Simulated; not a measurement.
# CoCl2O2 (C2/m): relaxation of cell and atoms with LDA

Aim: the relaxation of cell and atoms of CoCl2O2 with LDA.

All numbers are computed with an electronic-structure code; they aren't measurements. Logs are shortened: lines on timing, memory, paths and dates and some standing lists are left out, and cuts for length are marked.

### 1 Starting point

The structure is monoclinic, space group C2/m (No. 12). Conventional cell: a = 7.162 Å, b = 7.854 Å, c = 3.483 Å, α = 90.00°, β = 96.93°, γ = 90.00°. Co (site symmetry 2/m) is surrounded by 2 O at 1.63 Å. Around Cl (site symmetry m) lie 2 Co at 2.38 to 2.45 Å. O (site symmetry 2) is surrounded by 1 Co at 1.63 Å.

The cell comes from a database or a generator and needn't be the stable form of this composition.

### 2 Relaxation of cell and atoms, LDA, collinear spin, ferromagnetic start

input.yaml

```yaml
crystal:
  lattice:
    - [3.580871, -3.926953, 0.0]
    - [3.580871, 3.926953, 0.0]
    - [-0.420397, 0.0, 3.457614]
  atoms:
    - { symbol: Co, position: [0.0, 0.0, 0.0], spin: 2.0 }
    - { symbol: Cl, position: [0.765523, 0.765523, 0.427941] }
    - { symbol: Cl, position: [0.234477, 0.234477, 0.572059] }
    - { symbol: O, position: [0.791837, 0.208163, 0.0] }
    - { symbol: O, position: [0.208163, 0.791837, 0.0] }
hamiltonian:
  xc: lda
  pseudopotentials: { kind: paw }
magnetization:
  spin_polarized: true
kpoints:
  mp_grid: { grid: [5, 5, 8] }
scf:
  occupations: { method: fermi_dirac, width: 0.05 }
output:
  forces: true
  stress: true
  eigenvalues: true
relax:
  f_tol: 0.01
  max_steps: 40
  cell: { stress_tol: 0.05 }
```

Potentials or basis: built-in PAW.

Started as:

```console
$ dft run input.yaml --threads 2 --pin off --max-ram 5632MiB --backend cpu --events-out ev --progress --plain --runs-dir out
```

The log of the run:

```text
Warning: RAYON_NUM_THREADS=2 ignored (pool sized by the plan → 2); use --threads N
Engine: dft, aarch64-unknown-linux-gnu
Pseudopotentials: kind: paw
Pseudopotential: Co, paw, valence charge 17, recommended cutoff 420 eV (normal), Co.paw
Pseudopotential: Cl, paw, valence charge 7, recommended cutoff 420 eV (normal), Cl.paw
Pseudopotential: O, paw, valence charge 6, recommended cutoff 420 eV (normal), O.paw
Functional definition: SPW92
  exchange = slater_x
  correlation = pw_c
Crystal: 5 atoms, lattice volume = 97.241 Å³
Basis set: ecut = 420 eV, 1883 PW (Γ)
Bands: 28, of which v1, the nominal top of the filled ones, is band 22 counted from 1 (21 counted from 0)
Symmetry: 4 space group operations
Space group: C2/m (ITA 12), of the structure as read, at distance tolerance 4.6e-5 Å
Magnetic group: BNS 12.58 (UNI 65), of the structure as read, at distance tolerance 4.6e-5 Å
k-points: 63 of 200
Non-local potential: Co, projectors of the file, l = 0: 3, l = 1: 2, l = 2: 3, l = 3: 1
Non-local potential: Cl, projectors of the file, l = 0: 2, l = 1: 2, l = 2: 2
Non-local potential: O, projectors of the file, l = 0: 2, l = 1: 2, l = 2: 1
PAW form: soft (Blöchl's): semilocal exchange-correlation on the pseudo side does not see the compensation charge
PAW frozen core: Co, regenerated for the run's functional, and the local potential with it (the file was generated under x = pbe(κ = 0.804, μ = 0.2195149727645171), c = pbe(β = 0.06672455060314922))
PAW frozen core: Cl, regenerated for the run's functional, and the local potential with it (the file was generated under x = pbe(κ = 0.804, μ = 0.2195149727645171), c = pbe(β = 0.06672455060314922))
PAW frozen core: O, regenerated for the run's functional, and the local potential with it (the file was generated under x = pbe(κ = 0.804, μ = 0.2195149727645171), c = pbe(β = 0.06672455060314922))
PAW one-centre angular grid: Co, 590 points (default); XC on 64 Gauss nodes
PAW one-centre angular grid: Cl, 110 points (default); XC on 64 Gauss nodes
PAW one-centre angular grid: O, 110 points (default); XC on 64 Gauss nodes
Initial density: superposition of atomic densities (chi_scale 0.1, normalization cell, long waves kept (reshape's long-wave potential 0.25 eV rms))
Starting moments: Σ|m| = 2 μB on 1 of 5 sites
Initial wavefunctions: pseudopotential atomic-orbital guess
Functional: x = slater, c = lda
SCF iter   1: F=—  HF=-8254.757680 eV  |F-HF|=—  |Δ(HF+E_count)|=         —  Δρ=8.41e-2 (↑4.61e-2 ↓8.41e-2)  dr2=1.78e1  dr2_m=5.51e-1  M=1.024 μB ∫|m|=1.741 μB  β_m=0.30  ethr=3.10e-3  ⟨swp⟩=6.3  Hψ=17071  notcnv=0
Mixer restart at iter 1: flushing history
preconditioner: auto → Kerker (q_TF=auto, 2.381 Å⁻¹)  [metal: Δε(μ)=0.026 eV  Ē_g=10.454 eV  σ=0.050 eV  W_gap=0.13  n_scr=20 (ndim 8)  ℏωp=22.3 eV  f_vac=0.122  D(μ)=3.07/eV (n_scr^D=24)]
spin=Collinear: Kerker preconditioning applied to the charge; magnetization (m = ρ↑ − ρ↓) channel mixes plain (no charge-response kernel on spin).
SCF iter   2: F=—  HF=-8256.205211 eV  |F-HF|=—  |Δ(HF+E_count)|=    1.45e0  Δρ=3.28e-2 (↑2.69e-2 ↓3.28e-2)  dr2=3.11e0  dr2_m=3.08e-1  M=1.003 μB ∫|m|=1.630 μB  β_m=0.35  ethr=3.10e-3  ⟨swp⟩=3.1  Hψ=8765  notcnv=0
SCF iter   3: F=—  HF=-8255.951626 eV  |F-HF|=—  |Δ(HF+E_count)|=   2.54e-1  Δρ=2.58e-2 (↑2.05e-2 ↓2.58e-2)  dr2=1.95e0  dr2_m=2.46e-1  M=1.000 μB ∫|m|=1.590 μB  β_m=0.45  ethr=3.10e-3  ⟨swp⟩=2.7  Hψ=5379  notcnv=0
SCF iter   4: F=—  HF=-8255.864362 eV  |F-HF|=—  |Δ(HF+E_count)|=   8.73e-2  Δρ=2.67e-2 (↑2.67e-2 ↓7.68e-3)  dr2=9.15e-1  dr2_m=1.35e-1  M=1.000 μB ∫|m|=1.272 μB  β_m=0.47  ethr=3.10e-3  ⟨swp⟩=3.3  Hψ=6969  notcnv=0
SCF iter   5: F=—  HF=-8255.757780 eV  |F-HF|=—  |Δ(HF+E_count)|=   1.07e-1  Δρ=1.67e-2 (↑1.67e-2 ↓6.07e-3)  dr2=3.28e-1  dr2_m=4.54e-2  M=0.999 μB ∫|m|=1.190 μB  β_m=0.66  ethr=2.13e-3  ⟨swp⟩=2.2  Hψ=5244  notcnv=0
SCF iter   6: F=—  HF=-8255.831627 eV  |F-HF|=—  |Δ(HF+E_count)|=   7.38e-2  Δρ=5.42e-3 (↑2.95e-3 ↓5.42e-3)  dr2=2.88e-2  dr2_m=2.10e-3  M=0.999 μB ∫|m|=1.087 μB  β_m=0.79  ethr=7.63e-4  ⟨swp⟩=2.9  Hψ=7327  notcnv=0
SCF iter   7: F=—  HF=-8255.842302 eV  |F-HF|=—  |Δ(HF+E_count)|=         —  Δρ=5.41e-3 (↑1.20e-3 ↓5.41e-3)  dr2=2.20e-2  dr2_m=7.18e-3  M=0.997 μB ∫|m|=1.066 μB  β_m=0.79  ethr=6.69e-5  ⟨swp⟩=2.0  Hψ=7922  notcnv=0
Mixer restart at iter 7: flushing history
SCF iter   8: F=—  HF=-8255.846544 eV  |F-HF|=—  |Δ(HF+E_count)|=   4.24e-3  Δρ=4.49e-3 (↑4.49e-3 ↓1.98e-3)  dr2=2.30e-2  dr2_m=1.56e-3  M=0.998 μB ∫|m|=1.061 μB  β_m=0.68  ethr=5.12e-5  ⟨swp⟩=2.1  Hψ=7045  notcnv=0
SCF iter   9: F=—  HF=-8255.843992 eV  |F-HF|=—  |Δ(HF+E_count)|=   2.55e-3  Δρ=3.11e-3 (↑1.26e-3 ↓3.11e-3)  dr2=1.44e-2  dr2_m=1.00e-3  M=0.997 μB ∫|m|=1.061 μB  β_m=0.63  ethr=5.12e-5  ⟨swp⟩=2.0  Hψ=7268  notcnv=0
SCF iter  10: F=—  HF=-8255.843784 eV  |F-HF|=—  |Δ(HF+E_count)|=   2.08e-4  Δρ=1.84e-3 (↑1.84e-3 ↓1.33e-3)  dr2=7.25e-3  dr2_m=9.51e-4  M=0.997 μB ∫|m|=1.059 μB  β_m=0.46  ethr=3.34e-5  ⟨swp⟩=2.0  Hψ=4111  notcnv=0
SCF iter  11: F=—  HF=-8255.842938 eV  |F-HF|=—  |Δ(HF+E_count)|=   8.46e-4  Δρ=5.00e-4 (↑5.00e-4 ↓1.80e-4)  dr2=7.17e-4  dr2_m=3.71e-5  M=0.997 μB ∫|m|=1.057 μB  β_m=0.73  ethr=1.69e-5  ⟨swp⟩=1.9  Hψ=3983  notcnv=0
[... 330 lines left out ...]
iter 1 solved again at ethr=1.31e-7 eV; its pass at ethr=3.10e-3 eV (dr2=5.63e-5 eV) is discarded
SCF iter   1: F=—  HF=-8256.407280 eV  |F-HF|=—  |Δ(HF+E_count)|=         —  Δρ=1.88e-5 (↑1.46e-5 ↓1.88e-5)  dr2=2.90e-7  dr2_m=3.26e-8  M=0.771 μB ∫|m|=0.824 μB  β_m=0.65  ethr=1.31e-7  ⟨swp⟩=3.2  Hψ=25564  notcnv=0
spin=Collinear: Kerker preconditioning applied to the charge; magnetization (m = ρ↑ − ρ↓) channel mixes plain (no charge-response kernel on spin).
SCF iter   2: F=—  HF=-8256.407278 eV  |F-HF|=—  |Δ(HF+E_count)|=   1.40e-6  Δρ=7.23e-6 (↑7.23e-6 ↓5.08e-6)  dr2=4.99e-8  dr2_m=2.82e-9  M=0.771 μB ∫|m|=0.824 μB  β_m=0.47  ethr=6.74e-10  ⟨swp⟩=2.0  Hψ=5876  notcnv=0
SCF iter   3: F=—  HF=-8256.407278 eV  |F-HF|=—  |Δ(HF+E_count)|=   5.46e-8  Δρ=3.37e-6 (↑3.37e-6 ↓2.35e-6)  dr2=1.20e-8  dr2_m=5.45e-10  M=0.771 μB ∫|m|=0.824 μB  β_m=0.64  ethr=1.16e-10  ⟨swp⟩=2.0  Hψ=5506  notcnv=0
SCF iter   4: F=—  HF=-8256.407278 eV  |F-HF|=—  |Δ(HF+E_count)|=   2.93e-8  Δρ=2.92e-6 (↑1.75e-6 ↓2.92e-6)  dr2=9.61e-9  dr2_m=2.49e-10  M=0.771 μB ∫|m|=0.824 μB  β_m=0.57  ethr=2.79e-11  ⟨swp⟩=2.0  Hψ=5749  notcnv=0
SCF iter   5: F=—  HF=-8256.407278 eV  |F-HF|=—  |Δ(HF+E_count)|=   4.33e-9  Δρ=1.92e-6 (↑8.41e-7 ↓1.92e-6)  dr2=3.58e-9  dr2_m=4.29e-10  M=0.771 μB ∫|m|=0.824 μB  β_m=0.78  ethr=2.24e-11  ⟨swp⟩=2.3  Hψ=5090  notcnv=0
SCF iter   6: F=—  HF=-8256.407278 eV  |F-HF|=—  |Δ(HF+E_count)|=   9.79e-9  Δρ=1.84e-6 (↑1.00e-6 ↓1.84e-6)  dr2=1.93e-9  dr2_m=9.47e-10  M=0.771 μB ∫|m|=0.824 μB  β_m=0.89  ethr=8.33e-12  ⟨swp⟩=2.0  Hψ=6271  notcnv=0
SCF iter   7: F=—  HF=-8256.407278 eV  |F-HF|=—  |Δ(HF+E_count)|=   2.11e-9  Δρ=9.76e-7 (↑9.76e-7 ↓2.07e-7)  dr2=4.79e-10  dr2_m=1.07e-10  M=0.771 μB ∫|m|=0.824 μB  β_m=0.95  ethr=4.50e-12  ⟨swp⟩=2.0  Hψ=6398  notcnv=0
SCF iter   8: F=—  HF=-8256.407278 eV  |F-HF|=—  |Δ(HF+E_count)|=  1.36e-10  Δρ=8.49e-8 (↑8.49e-8 ↓6.87e-8)  dr2=9.43e-12  dr2_m=1.06e-12  M=0.771 μB ∫|m|=0.824 μB  β_m=0.97  ethr=1.12e-12  ⟨swp⟩=2.2  Hψ=5342  notcnv=0
SCF iter   9: F=-8256.407278 eV  HF=-8256.407278 eV  |F-HF|=5.46e-12  |Δ(HF+E_count)|=  1.09e-11  Δρ=3.41e-8 (↑2.68e-8 ↓3.41e-8)  dr2=1.74e-12  dr2_m=1.02e-14  M=0.771 μB ∫|m|=0.824 μB  ethr=1.00e-12  ⟨swp⟩=3.0  Hψ=11408  notcnv=0
SCF 20 converged in 9 iterations: F = -8256.407278 eV  dr2 = 1.74e-12
relax step  20: F+E_penalty+E_count = -8256.40727837 eV  Δ(F+E_penalty+E_count) = +3.520e-4 eV  max|allowed force component| = 6.528e-4 eV/Å  Δτ_max = 0.0000 Å  P = -0.009 GPa  Ω = 63.031 Å³  stress off target by 1.58e-2 GPa  SCF on the basis re-selected at this cell (its energy is not comparable with the rows above)  (9 SCF iters)
basis re-selected at this cell: Δ(F+E_penalty+E_count) = +3.520e-4 eV, ΔP = -0.004 GPa vs the last step (what re-selecting the basis moved, of the pressure what is left beyond the Pulay correction that the steps carried, after the strain that the cell walked since its last selection, with what the two solves' SCF thresholds leave and, on support functions, any second-order correction that the steps lacked; it is no measure of the basis error at this ecutwfc). This SCF's stress stands 1.58e-2 GPa from its target on what of the cell is left free (relax.cell.stress_tol is 5.00e-2 GPa) and its largest allowed force component is 6.53e-4 eV/Å (relax.f_tol is 1.00e-2 eV/Å): within both
SCF converged after 9 iterations
Magnetization: 0.7707 μB (21.8853 up, 21.1147 down)
Absolute magnetization: 0.8243 μB (∫|ρ↑−ρ↓|, with the PAW one-centre terms)
Spin contamination: 0.0202 ħ² per cell (⟨S²⟩ above its minimum at these occupations)
Per-site moments (μB) at R_I (Å): [(0.42262095162449415, 0.685056023282983), (-0.00442670034442291, 0.9399072023299584), (-0.00442670034442291, 0.9399072023299582), (0.11976825034916688, 0.6850560232829832), (0.11976825034916683, 0.685056023282983)]
Free energy (F): -8256.407278 eV
Harris-Foulkes:  -8256.407278 eV  (|F-HF|=5.46e-12)
Internal energy: -8256.371423 eV  (E = F + TS)
E sigma→0 (E₀):  -8256.389351 eV
Entropy (-TS):   -0.035855 eV (-7.171 meV/atom)
Fermi energy:    7.465951 eV
--- Per-component energies (eV) ---
  E_band       = -444.116222
  E_kinetic    = 1115.265975
  E_local      = -5333.310656  (includes V_loc(G=0)·N_el)
  E_nonlocal   = 612.165222
  E_hartree    = 2166.496543
  E_xc         = -511.420375
  E_vxc        = -629.908380  (∫ρ·V_xc dr)
  E_paw        = -2986.139282  (= ΣΔE_a)
  E_vpaw       = -541.326546  (= ΣTr[D̂ρ^β])
  E_aug_tail   = 0.004980  (compensation charges beyond the density's cutoff)
  E_ewald      = -3320.426908
  E_core_change = 0.993077  (= ΣΔE_core)
  E_smearing   = -0.035855  (= −TS)
  E_closure    = 0.000000  (closes the sum)
  Σ components = -8256.407278   (vs F -8256.407278, Δ=0.00e0)
--- Forces (eV/Å), atoms counted from 1 ---
  atom   1  Co     0.00000000     0.00000000    -0.00000000
  atom   2  Cl     0.00027647     0.00000000     0.00031862
  atom   3  Cl    -0.00027647    -0.00000000    -0.00031862
  atom   4  O     -0.00000000     0.00065284    -0.00000000
  atom   5  O      0.00000000    -0.00065284     0.00000000
  max |Σ_I F_I| component: 0.00e0 eV/Å
--- Stress (GPa, compression-positive) ---
       -0.003852       0.000000       0.004896
        0.000000      -0.015754       0.000000
        0.004896       0.000000      -0.006837
  P = ⅓ Tr σ = -0.0088 GPa (-0.088 kbar)
--- Band table (eV; the first three rows and the last of 126) ---
  k-point 0 ↑: bands = ["-88.5229", "-52.8927", "-51.8214", "-51.7904", "-11.1032", "-9.3310", "-7.6393", "-7.1549", "0.7543", "0.9991", "2.6845", "2.9941", "3.1731", "3.3484", "4.0407", "4.3931", "5.1784", "5.2515", "7.2096", "7.3370", "7.5125", "7.5606", "7.7438", "7.9921", "9.9006", "15.3207", "15.5582", "15.9073"]
  k-point 1 ↑: bands = ["-88.5229", "-52.8926", "-51.8224", "-51.7903", "-11.0157", "-9.3115", "-7.6895", "-7.1239", "0.8788", "1.1291", "2.3663", "2.9014", "3.0387", "3.3815", "4.2182", "4.5034", "5.1341", "5.3560", "6.8393", "6.8770", "7.1991", "7.6140", "7.7158", "7.9980", "9.6179", "15.6932", "16.0372", "16.0844"]
  k-point 2 ↑: bands = ["-88.5228", "-52.8925", "-51.8248", "-51.7900", "-10.7835", "-9.2637", "-7.8360", "-7.0477", "1.0793", "1.5001", "1.9494", "2.7438", "2.8214", "3.4618", "4.4581", "4.7581", "4.7766", "5.5184", "5.9209", "6.1846", "6.7437", "7.3450", "7.7855", "7.9890", "8.9463", "16.1985", "16.6060", "17.1054"]
  k-point 62 ↓: bands = ["-87.9587", "-52.3103", "-51.3302", "-51.2407", "-9.8538", "-9.2227", "-7.4862", "-7.4619", "1.0157", "1.0682", "1.3452", "1.4389", "2.5792", "3.7561", "4.0450", "5.4647", "5.4958", "5.9663", "6.5317", "6.9737", "7.1670", "8.0720", "8.1012", "8.3989", "10.2437", "16.0177", "16.5280", "16.5392"]
--- Relaxed structure (17 steps of the walk, 16 accepted, 3 SCFs on fresh bases) ---
  F+E_penalty+E_count = -8256.40727837 eV   max|allowed force component| = 6.528e-4 eV/Å   (the final SCF, on the basis selected at the relaxed cell)
  cell:  # Å, volume = 63.0313 Å³
    - [3.120747867667443, -3.0492544269813413, 0.1769822746803941]
    - [3.120747867667443, 3.0492544269813413, 0.1769822746803941]
    - [-0.19548781585178962, 0.0, 3.3007885160859742]
  atoms:
    - { symbol: Co, position: [6.482986116505206e-21, -3.469153817227446e-19, 4.0136891532179294e-19] }
    - { symbol: Cl, position: [0.7491336373030849, 0.7491336373030849, 0.4987162807697029] }
    - { symbol: Cl, position: [0.25086636269691476, 0.25086636269691476, 0.5012837192302969] }
    - { symbol: O, position: [0.727680665160255, 0.2723193348397449, -6.938893903907228e-18] }
    - { symbol: O, position: [0.2723193348397449, 0.727680665160255, -6.938893903907228e-18] }
```

Wall time 3.3 min (2 threads of Arm Neoverse V2, shared host); peak memory 0.54 GiB.

Results:

```yaml
Free_energy: -8256.4073 eV
Relaxed_volume: 12.61 Å³/atom
Relaxed_cell: a = 4.367 Å, b = 4.367 Å, c = 3.307 Å, α = 90.10°, β = 90.10°, γ = 88.58°
Space_group_after_relaxing_to_0.05_Å: Cmmm (No. 65)
Energy_gained_by_relaxing: 112.9 meV/atom
Ionic_steps: 19
Pressure_after_relaxing: 0.0 GPa
Band_gap_on_the_k_mesh: none (metal or under the smearing width)
Net_moment: 0.77 μB per cell
Absolute_moment: 0.82 μB per cell
Site_moments: Co +0.42; Cl -0.00; O +0.12 μB
```

The path:
```csv
step,energy change (eV),largest force (eV/Å),volume (Å³)
1,0.0000,1.4056,97.24
2,-0.3052,0.3798,85.22
3,-0.4205,0.8532,75.35
4,-0.4539,0.6043,73.95
5,-0.5233,0.1491,69.66
6,-0.5485,0.1806,66.68
7,-0.5581,0.0724,66.99
8,-0.5706,0.1204,65.70
9,-0.5809,0.2494,64.06
10,-0.5847,0.1337,63.48
11,-0.5845,0.0021,63.94
12,-0.5845,0.0029,63.96
13,-0.5627,0.0103,63.96
14,-0.5680,0.0191,62.94
15,-0.5672,0.0217,63.16
16,-0.5674,0.0009,63.12
17,-0.5643,0.0008,63.12
18,-0.5647,0.0006,63.03
19,-0.5643,0.0007,63.03
```

Final structure:
```
CELL_PARAMETERS angstrom
3.12075 -3.04925 0.17698
3.12075 3.04925 0.17698
-0.19549 0.00000 3.30079
ATOMIC_POSITIONS crystal
Co 0.00000 0.00000 0.00000
Cl 0.74913 0.74913 0.49872
Cl 0.25087 0.25087 0.50128
O 0.72768 0.27232 0.00000
O 0.27232 0.72768 0.00000
```

Caveat: the volume moved by over 15 %; the plane-wave basis is chosen anew once the cell has moved, so the energies of steps on either side of that aren't comparable; the pressure holds a Pulay correction of +0.6 GPa for the finite cutoff; a cell with one magnetic atom can't hold antiferromagnetic order, which such compounds often take; semilocal functionals often make such compounds metallic where correlation or magnetic order opens a gap, which also shifts bond lengths; the PAW data sets come from PBE, with cores solved anew for the run's functional, which leaves a small shift of forces and pressure.
